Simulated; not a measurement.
# ZnPt: single points about a listed cell

A set of self-consistent runs on ZnPt under further strains and shifts, swapped elements, distortions that keep the symmetry, to map its energy surface near the listed cell.

Program: an electronic-structure code. Level of theory: DFT PBEsol, scalar-relativistic, plane waves, PAW. These are calculated values, not measurements.

1 further run of the same task is left out (set aside as unsound or not needed).

### 1 The system as given

Symmetry: P4/mmm, No. 123, tetragonal system. Conventional cell: a = 2.864 Å, b = 2.864 Å, c = 3.510 Å, α = 90.00°, β = 90.00°, γ = 90.00°. Around Zn (site symmetry 4/mmm) lie 8 Pt at 2.68 Å and 4 Zn at 2.86 Å. Around Pt (site symmetry 4/mmm) lie 8 Zn at 2.68 Å and 4 Pt at 2.86 Å.

As a file:

```cif
data_structure
_symmetry_space_group_name_H-M 'P4/mmm'
_symmetry_Int_Tables_number 123
_cell_length_a 2.8640
_cell_length_b 2.8640
_cell_length_c 3.5100
_cell_angle_alpha 90.000
_cell_angle_beta 90.000
_cell_angle_gamma 90.000
_cell_volume 28.79
loop_
_atom_site_label
_atom_site_type_symbol
_atom_site_symmetry_multiplicity
_atom_site_Wyckoff_symbol
_atom_site_fract_x
_atom_site_fract_y
_atom_site_fract_z
_atom_site_occupancy
Zn1 Zn 1 d 0.50000 0.50000 0.50000 1
Pt1 Pt 1 a 0.00000 0.00000 0.00000 1
```

The structure comes from the Crystallography Open Database.

### 2 A change within the space group

The change: strain xx, yy, zz, yz, xz, xy = -1.4, -1.4, +1.6, +0.0, +0.0, +0.0 %.

Input file input.yaml:

```yaml
crystal:
  lattice:
    - [2.82439088, 0.0, 0.0]
    - [0.0, 2.82439088, 0.0]
    - [0.0, 0.0, 3.5667567]
  atoms:
    - { symbol: Zn, position: [0.5, 0.5, 0.5] }
    - { symbol: Pt, position: [0.0, 0.0, 0.0] }
basis:
  ecutwfc: 420
kpoints:
  mp_grid: { grid: [14, 14, 12] }
hamiltonian:
  xc: pbesol
scf:
  occupations: { method: gaussian, width: 0.1 }
output:
  forces: true
  stress: true
  eigenvalues: true
```

Run with:

```bash
> dft run input.yaml --threads 1 --pin off --max-ram 1331MiB --backend cpu --events-out ev --progress --plain --runs-dir out
```

Standard output, shortened:

```text
Warning: RAYON_NUM_THREADS=1 ignored (pool sized by the plan → 1); use --threads N
[...]
Pseudopotentials: kind: paw
Pseudopotential: Zn, paw, valence charge 12, recommended cutoff 420 eV (normal), Zn.paw
Pseudopotential: Pt, paw, valence charge 18, recommended cutoff 420 eV (normal), Pt.paw
Functional definition: PBEsol
[...]
Crystal: 2 atoms, lattice volume = 28.453 Å³
Basis set: ecut = 420 eV, 543 PW (Γ), exchange–correlation on 40×40×48 points (8 copies of the dense FFT grid, shifted against one another)
Bands: 19, of which v1, the nominal top of the filled ones, is band 15 counted from 1 (14 counted from 0)
Symmetry: 16 space group operations
Space group: P4/mmm (ITA 123), of the structure as read, at distance tolerance 3.1e-5 Å
k-points: 252 of 2352
[...]
SCF iter   1: F=—  HF=-15665.862293 eV  |F-HF|=—  |Δ(HF+E_count)|=         —  Δρ=9.16e-3  dr2=2.47e-2  ethr=1.77e-3  ⟨swp⟩=4.9  Hψ=20449  notcnv=0
[...]
SCF iter   6: F=-15665.856829 eV  HF=-15665.856829 eV  |F-HF|=1.18e-8  |Δ(HF+E_count)|=   7.67e-8  Δρ=1.23e-5  dr2=2.39e-8  ethr=3.33e-10  ⟨swp⟩=5.4  Hψ=21148  notcnv=0
[...]
SCF converged after 6 iterations
Free energy (F): -15665.856829 eV
[...]
E sigma→0 (E₀):  -15665.855578 eV
Entropy (-TS):   -0.002501 eV (-1.251 meV/atom)
Fermi energy:    17.987689 eV
[...]
--- Forces (eV/Å), atoms counted from 1 ---
  atom   1  Zn     0.00000000     0.00000000     0.00000000
  atom   2  Pt    -0.00000000     0.00000000     0.00000000
[...]
--- Stress (GPa, compression-positive) ---
       -2.733863       0.000000       0.000000
        0.000000      -2.733863       0.000000
        0.000000       0.000000      -5.065462
  P = ⅓ Tr σ = -3.5111 GPa (-35.111 kbar)
--- Band table (eV; the first three rows and the last of 252) ---
  k-point 0: bands = ["-80.2733", "-34.4745", "-34.3764", "-34.3764", "7.5179", "10.2687", "10.3371", "11.1250", "11.1250", "11.3780", "13.2894", "13.9582", "16.5492", "16.5492", "17.2107", "19.9891", "26.5055", "26.7636", "26.7636"]
[...]
```

Wall time 14 s (1 thread of an x86-64 CPU, shared host); peak memory 0.43 GiB.

### 3 Variant: mp_grid.grid [11, 11, 10], dispersion d4, lower_state_search standard

input.yaml: that of step 2 with these lines changed.

```diff
@@ -11,10 +11,12 @@
 kpoints:
-  mp_grid: { grid: [14, 14, 12] }
+  mp_grid: { grid: [11, 11, 10] }
 hamiltonian:
   xc: pbesol
+  dispersion: d4
 scf:
   occupations: { method: gaussian, width: 0.1 }
+  lower_state_search: standard
 output:
   forces: true
+  eigenvalues: true
   stress: true
-  eigenvalues: true
```

Run with:

```bash
> dft run input.yaml --threads 1 --pin off --max-ram 1331MiB --backend cpu --events-out ev --progress --plain --runs-dir out
```

Standard output, shortened:

```text
Warning: RAYON_NUM_THREADS=1 ignored (pool sized by the plan → 1); use --threads N
[...]
[... 4 set-up lines as earlier in the session ...]
[...]
Crystal: 2 atoms, lattice volume = 28.453 Å³
Basis set: ecut = 420 eV, 543 PW (Γ), exchange–correlation on 40×40×48 points (8 copies of the dense FFT grid, shifted against one another)
Bands: 19, of which v1, the nominal top of the filled ones, is band 15 counted from 1 (14 counted from 0)
[... 2 set-up lines as earlier in the session ...]
k-points: 126 of 1210
[...]
SCF iter   1: F=—  HF=-15666.529933 eV  |F-HF|=—  |Δ(HF+E_count)|=         —  Δρ=9.80e-3  dr2=2.79e-2  ethr=1.77e-3  ⟨swp⟩=4.9  Hψ=10189  notcnv=0
[...]
SCF iter   6: F=-15666.523659 eV  HF=-15666.523659 eV  |F-HF|=8.36e-9  |Δ(HF+E_count)|=   1.14e-9  Δρ=1.19e-5  dr2=2.05e-8  ethr=3.33e-10  ⟨swp⟩=5.3  Hψ=10602  notcnv=0
[...]
SCF converged after 6 iterations
Free energy (F): -15666.523659 eV
[...]
E sigma→0 (E₀):  -15666.522745 eV
Entropy (-TS):   -0.001828 eV (-0.914 meV/atom)
Fermi energy:    18.044242 eV
[...]
--- Forces (eV/Å), atoms counted from 1 ---
  atom   1  Zn     0.00000000     0.00000000     0.00000000
  atom   2  Pt    -0.00000000    -0.00000000     0.00000000
[...]
--- Stress (GPa, compression-positive) ---
       -6.325671       0.000000       0.000000
        0.000000      -6.325671       0.000000
        0.000000       0.000000      -8.421514
  P = ⅓ Tr σ = -7.0243 GPa (-70.243 kbar)
--- Band table (eV; the first three rows and the last of 126) ---
  k-point 0: bands = ["-80.2814", "-34.4770", "-34.3864", "-34.3864", "7.5181", "10.2710", "10.3397", "11.1285", "11.1285", "11.3818", "13.2823", "13.9567", "16.5459", "16.5459", "17.2022", "19.9899", "26.5055", "26.7646", "26.7646"]
[...]
```

It took 7.4 s on 1 thread of an x86-64 CPU, shared host; peak memory 0.37 GiB.

| run | ending | energy change | pressure (GPa) | gap (eV) | force (eV/Å) | cycles | time |
| --- | --- | --- | --- | --- | --- | --- | --- |
| step 2 | converged | 0 | -3.5 | 0.00 | 0.00 | 6 | 14 s |
| variant | converged | -333.4 meV/atom (offset of the dispersion model) | -7.0 | 0.00 | 0.00 | 6 | 7.4 s |

Changing the k-point mesh, dispersion term and search for lower states moves the energy by -333.4 meV/atom, and the pressure goes from -3.5 to -7.0 GPa. Cost: 7.4 s against 14 s.

### 4 A distortion of lower symmetry

What differs from the listed cell: strain xx, yy, zz, yz, xz, xy = -3.0, -5.6, -2.6, +0.0, -2.0, +0.0 %; atoms moved by 0.25 Å root mean square, at most 0.25 Å.

Input file input.yaml:

```yaml
crystal:
  lattice:
    - [2.77899648, 0.0, -0.05728]
    - [0.0, 2.70416016, 0.0]
    - [-0.0702, 0.0, 3.4172307]
  atoms:
    - { symbol: Zn, position: [0.5163243075, 0.5, 0.5699685021] }
    - { symbol: Pt, position: [-0.0163243075, 0.0, -0.0699685021] }
basis:
  ecutwfc: 420
kpoints:
  mp_grid: { grid: [14, 14, 10] }
hamiltonian:
  xc: pbesol
scf:
  occupations: { method: gaussian, width: 0.1 }
output:
  forces: true
  stress: true
  eigenvalues: true
```

Run with:

```bash
> dft run input.yaml --threads 1 --pin off --max-ram 1331MiB --backend cpu --events-out ev --progress --plain --runs-dir out
```

Standard output, shortened:

```text
Warning: RAYON_NUM_THREADS=1 ignored (pool sized by the plan → 1); use --threads N
[...]
[... 4 set-up lines as earlier in the session ...]
[...]
Crystal: 2 atoms, lattice volume = 25.669 Å³
Basis set: ecut = 420 eV, 521 PW (Γ), exchange–correlation on 40×40×48 points (8 copies of the dense FFT grid, shifted against one another)
Bands: 19, of which v1, the nominal top of the filled ones, is band 15 counted from 1 (14 counted from 0)
Symmetry: 2 space group operations
Space group: Pm (ITA 6), of the structure as read, at distance tolerance 2.9e-5 Å
k-points: 576 of 1960 (time reversal used)
[...]
SCF iter   1: F=—  HF=-15664.176431 eV  |F-HF|=—  |Δ(HF+E_count)|=         —  Δρ=7.89e-3  dr2=1.41e-2  ethr=1.77e-3  ⟨swp⟩=5.1  Hψ=49328  notcnv=0
[...]
SCF iter   6: F=-15664.172045 eV  HF=-15664.172045 eV  |F-HF|=1.78e-8  |Δ(HF+E_count)|=   2.76e-9  Δρ=1.24e-5  dr2=3.71e-8  ethr=3.33e-10  ⟨swp⟩=5.9  Hψ=50135  notcnv=0
[...]
SCF converged after 6 iterations
Free energy (F): -15664.172045 eV
[...]
E sigma→0 (E₀):  -15664.170974 eV
Entropy (-TS):   -0.002142 eV (-1.071 meV/atom)
Fermi energy:    20.673565 eV
[...]
--- Forces (eV/Å), atoms counted from 1 ---
  atom   1  Zn    -2.55984188     0.00000000    -6.34438079
  atom   2  Pt     2.55984626    -0.00000000     6.34456704
[...]
--- Stress (GPa, compression-positive) ---
       59.807487      -0.000000      18.505991
       -0.000000      70.327128      -0.000000
       18.505994      -0.000000      40.801916
  P = ⅓ Tr σ = 56.9788 GPa (569.788 kbar)
--- Band table (eV; the first three rows and the last of 576) ---
  k-point 0: bands = ["-78.0302", "-32.2856", "-32.1881", "-32.1855", "9.0190", "11.6438", "12.0655", "13.0517", "13.1483", "13.4478", "15.5302", "15.6644", "18.6083", "18.8111", "19.5815", "24.2247", "29.0721", "29.5305", "30.3432"]
[...]
```

Run time: 42 s. Hardware: 1 thread of an x86-64 CPU, shared host; peak memory 0.6 GiB.

### 5 Substitution of an element, cell strained: Zn → Fe, first probe

Against the listed cell: Fe takes all sites of Zn, and lengths are scaled by 1.023 as a first guess of the size; strain xx, yy, zz, yz, xz, xy = -4.5, -4.5, -3.0, +0.0, +0.0, +0.0 %.

Input file input.yaml:

```yaml
crystal:
  lattice:
    - [2.799430787, 0.0, 0.0]
    - [0.0, 2.799430787, 0.0]
    - [0.0, 0.0, 3.4847410605]
  atoms:
    - { symbol: Fe, position: [0.5, 0.5, 0.5], spin: 4.0 }
    - { symbol: Pt, position: [0.0, 0.0, 0.0] }
basis:
  ecutwfc: 420
kpoints:
  mp_grid: { grid: [6, 6, 6] }
hamiltonian:
  xc: pbesol
scf:
  occupations: { method: gaussian, width: 0.1 }
  lower_state_search: "off"
output:
  forces: true
  stress: true
  eigenvalues: true
  populations: true
magnetization:
  spin_polarized: true
```

Run with:

```bash
> dft run input.yaml --threads 1 --pin off --max-ram 1331MiB --backend cpu --events-out ev --progress --plain --runs-dir out
```

Standard output, shortened:

```text
Warning: RAYON_NUM_THREADS=1 ignored (pool sized by the plan → 1); use --threads N
[...]
[... 1 set-up line as earlier in the session ...]
Pseudopotential: Fe, paw, valence charge 16, recommended cutoff 420 eV (normal), Fe.paw
[... 2 set-up lines as earlier in the session ...]
[...]
Crystal: 2 atoms, lattice volume = 27.309 Å³
Basis set: ecut = 420 eV, 543 PW (Γ), exchange–correlation on 40×40×48 points (8 copies of the dense FFT grid, shifted against one another)
Bands: 23, of which v1, the nominal top of the filled ones, is band 17 counted from 1 (16 counted from 0)
[... 1 set-up line as earlier in the session ...]
Space group: P4/mmm (ITA 123), of the structure as read, at distance tolerance 3.0e-5 Å
Magnetic group: BNS 123.339 (UNI 999), of the structure as read, at distance tolerance 3.0e-5 Å
k-points: 40 of 216
[...]
Starting moments: Σ|m| = 4 μB on 1 of 2 sites
[...]
Absolute magnetization: 3.5601 μB (∫|ρ↑−ρ↓|, with the PAW one-centre terms)
Spin contamination: 0.0665 ħ² per cell (⟨S²⟩ above its minimum at these occupations)
Per-site moments (μB) at R_I (Å): [(3.0033970523410645, 1.0878010142011258), (0.46619459705917893, 1.0878010142011258)]
Free energy (F): -16832.983097 eV
[...]
E sigma→0 (E₀):  -16832.978808 eV
Entropy (-TS):   -0.008577 eV (-4.289 meV/atom)
Fermi energy:    20.746668 eV
[...]
--- Forces (eV/Å), atoms counted from 1 ---
  atom   1  Fe     0.00000000    -0.00000000     0.00000000
  atom   2  Pt    -0.00000000     0.00000000     0.00000000
[...]
--- Stress (GPa, compression-positive) ---
       -7.548752       0.000000       0.000000
        0.000000      -7.548752       0.000000
        0.000000       0.000000       7.569049
  P = ⅓ Tr σ = -2.5095 GPa (-25.095 kbar)
--- Band table (eV; the first three rows and the last of 80) ---
[... band rows left out ...]
[...]
--- Löwdin populations: 2 sites ---
  site symbol       q [e]    m [muB]
     0     Fe     15.5842     3.0082
     1     Pt     18.0149     0.5103
  spilling = 0.011791 (of n_electrons = 34.000000)
```

Run time: 8.3 s. Hardware: 1 thread of an x86-64 CPU, shared host; peak memory 0.34 GiB.

Site by site:

| atom | moment in the atom's sphere (μB) | Löwdin electrons |
| --- | --- | --- |
| Fe1 | 3.00 | 15.58 |
| Pt2 | 0.47 | 18.02 |

The Löwdin counts miss 0.40 of the 34 electrons, which the atomic orbitals do not span, so they are no charges.

### 6 Substitution of an element, cell strained: Zn → Fe

Input file input.yaml:

```yaml
crystal:
  lattice:
    - [2.799430787, 0.0, 0.0]
    - [0.0, 2.799430787, 0.0]
    - [0.0, 0.0, 3.4847410605]
  atoms:
    - { symbol: Fe, position: [0.5, 0.5, 0.5], spin: 3.3 }
    - { symbol: Pt, position: [0.0, 0.0, 0.0], spin: 0.51 }
basis:
  ecutwfc: 420
kpoints:
  mp_grid: { grid: [16, 16, 12] }
hamiltonian:
  xc: pbesol
scf:
  occupations: { method: gaussian, width: 0.1 }
output:
  forces: true
  stress: true
  eigenvalues: true
  populations: true
magnetization:
  spin_polarized: true
```

Run with:

```bash
> dft run input.yaml --threads 1 --pin off --max-ram 1331MiB --backend cpu --events-out ev --progress --plain --runs-dir out
```

Standard output:

```text
Warning: RAYON_NUM_THREADS=1 ignored (pool sized by the plan → 1); use --threads N
Engine: dft, x86_64-unknown-linux-gnu
[... 4 set-up lines as earlier in the session ...]
  exchange = pbesol_x
  correlation = pbesol_c
Crystal: 2 atoms, lattice volume = 27.309 Å³
Basis set: ecut = 420 eV, 543 PW (Γ), exchange–correlation on 40×40×48 points (8 copies of the dense FFT grid, shifted against one another)
Bands: 23, of which v1, the nominal top of the filled ones, is band 17 counted from 1 (16 counted from 0)
[... 2 set-up lines as earlier in the session ...]
Magnetic group: BNS 123.339 (UNI 999), of the structure as read, at distance tolerance 3.0e-5 Å
k-points: 315 of 3072
Non-local potential: Fe, projectors of the file, l = 0: 3, l = 1: 2, l = 2: 3, l = 3: 1
Non-local potential: Pt, projectors of the file, l = 0: 3, l = 1: 2, l = 2: 2, l = 3: 1
PAW form: soft (Blöchl's): semilocal exchange-correlation on the pseudo side does not see the compensation charge
PAW frozen core: Fe, regenerated for the run's functional, and the local potential with it (the file was generated under x = pbe(κ = 0.804, μ = 0.2195149727645171), c = pbe(β = 0.06672455060314922))
PAW frozen core: Pt, regenerated for the run's functional, and the local potential with it (the file was generated under x = pbe(κ = 0.804, μ = 0.2195149727645171), c = pbe(β = 0.06672455060314922))
PAW one-centre angular grid: Fe, 590 points (default); XC on 64 Gauss nodes
PAW one-centre angular grid: Pt, 590 points (default); XC on 64 Gauss nodes
Initial density: superposition of atomic densities (chi_scale 0.1, normalization cell)
Starting moments: Σ|m| = 3.81 μB on 2 of 2 sites
Initial wavefunctions: pseudopotential atomic-orbital guess
Functional: x = pbesol(κ = 0.804, μ = 0.12345679012345678), c = pbesol(β = 0.046)
SCF iter   1: F=—  HF=-16833.033258 eV  |F-HF|=—  |Δ(HF+E_count)|=         —  Δρ=5.44e-2 (↑3.87e-2 ↓5.44e-2)  dr2=2.37e0  dr2_m=4.94e-2  M=3.479 μB ∫|m|=3.517 μB  β_m=0.30  ethr=3.10e-3  ⟨swp⟩=4.6  Hψ=53351  notcnv=0
Mixer restart at iter 1: flushing history
preconditioner: auto → none  [metal: Δε(μ)=0.005 eV  Ē_g=9.627 eV  σ=0.100 eV  W_gap=0.03  n_scr=6 (ndim 8)  ℏωp=30.1 eV  f_vac=0.000  D(μ)=1.64/eV (n_scr^D=18)  sad-step TF]
SCF iter   2: F=—  HF=-16832.854136 eV  |F-HF|=—  |Δ(HF+E_count)|=   1.79e-1  Δρ=3.73e-2 (↑2.65e-2 ↓3.73e-2)  dr2=1.27e0  dr2_m=2.93e-2  M=3.458 μB ∫|m|=3.511 μB  β_m=0.60  ethr=3.10e-3  ⟨swp⟩=2.0  Hψ=22413  notcnv=0  defer=760
SCF iter   3: F=—  HF=-16833.239215 eV  |F-HF|=—  |Δ(HF+E_count)|=   3.85e-1  Δρ=4.08e-2 (↑4.08e-2 ↓3.96e-2)  dr2=1.72e0  dr2_m=2.14e-3  M=3.476 μB ∫|m|=3.569 μB  β_m=0.42  ethr=3.10e-3  ⟨swp⟩=3.1  Hψ=29873  notcnv=0  defer=777
SCF iter   4: F=—  HF=-16832.961561 eV  |F-HF|=—  |Δ(HF+E_count)|=   2.78e-1  Δρ=5.44e-3 (↑5.44e-3 ↓5.19e-3)  dr2=1.06e-2  dr2_m=2.26e-3  M=3.437 μB ∫|m|=3.535 μB  β_m=0.61  ethr=3.10e-3  ⟨swp⟩=2.2  Hψ=25237  notcnv=0  defer=786
SCF iter   5: F=—  HF=-16832.981062 eV  |F-HF|=—  |Δ(HF+E_count)|=   1.95e-2  Δρ=1.82e-3 (↑1.50e-3 ↓1.82e-3)  dr2=1.98e-3  dr2_m=1.70e-4  M=3.426 μB ∫|m|=3.535 μB  β_m=0.70  ethr=3.11e-5  ⟨swp⟩=2.0  Hψ=30304  notcnv=0  defer=743
SCF iter   6: F=—  HF=-16832.983086 eV  |F-HF|=—  |Δ(HF+E_count)|=   2.02e-3  Δρ=1.03e-3 (↑5.60e-4 ↓1.03e-3)  dr2=4.78e-4  dr2_m=5.05e-5  M=3.422 μB ∫|m|=3.535 μB  β_m=0.85  ethr=5.81e-6  ⟨swp⟩=1.9  Hψ=16454  notcnv=0  defer=744
SCF iter   7: F=—  HF=-16832.983468 eV  |F-HF|=—  |Δ(HF+E_count)|=   3.82e-4  Δρ=3.33e-4 (↑6.48e-5 ↓3.33e-4)  dr2=4.23e-5  dr2_m=8.14e-6  M=3.418 μB ∫|m|=3.533 μB  β_m=0.92  ethr=1.40e-6  ⟨swp⟩=2.2  Hψ=19807  notcnv=0  defer=746
SCF iter   8: F=—  HF=-16832.983471 eV  |F-HF|=—  |Δ(HF+E_count)|=   2.77e-6  Δρ=1.67e-4 (↑5.38e-5 ↓1.67e-4)  dr2=1.95e-5  dr2_m=1.14e-6  M=3.418 μB ∫|m|=3.534 μB  β_m=0.78  ethr=1.25e-7  ⟨swp⟩=2.0  Hψ=20124  notcnv=0  defer=747
SCF iter   9: F=—  HF=-16832.983472 eV  |F-HF|=—  |Δ(HF+E_count)|=   1.13e-6  Δρ=6.57e-5 (↑2.56e-5 ↓6.57e-5)  dr2=2.92e-6  dr2_m=1.26e-7  M=3.418 μB ∫|m|=3.534 μB  β_m=0.81  ethr=5.74e-8  ⟨swp⟩=1.6  Hψ=16102  notcnv=0  defer=746
SCF iter  10: F=—  HF=-16832.983472 eV  |F-HF|=—  |Δ(HF+E_count)|=   4.77e-9  Δρ=5.66e-6 (↑3.82e-6 ↓5.66e-6)  dr2=3.20e-8  dr2_m=3.73e-10  M=3.418 μB ∫|m|=3.534 μB  β_m=0.79  ethr=8.57e-9  ⟨swp⟩=2.0  Hψ=17414  notcnv=0  defer=746
```

Wall time 55 s (1 thread of an x86-64 CPU, shared host).

Time ran out before the run ended; nothing from it is used below.

### 7 All points side by side

```
step                                                case  energy (meV/atom)  pressure (GPa)  largest force (eV/Å)  gap on the mesh (eV)
   2                     a change within the space group               +0.0            -3.5                  0.00                  0.00
   4                      a distortion of lower symmetry            +842.3*            57.0                  6.84                  0.00
   6  substitution of an element, cell strained: Zn → Fe            timeout
```

Energies are counted from step 2, with the smearing taken to zero; a star marks another k mesh, which can shift energies by itself, so starred rows don't rank against the others. A gap of 0.00 means none on the mesh at this level.

**Reading.** Among the distorted cells of the listed formula and level the largest force, 6.84 eV/Å, comes in step 4, shared by 2 atoms. The distorted cells of the listed formula and level show no gap on the mesh. The runs treat Pt without spin-orbit coupling.
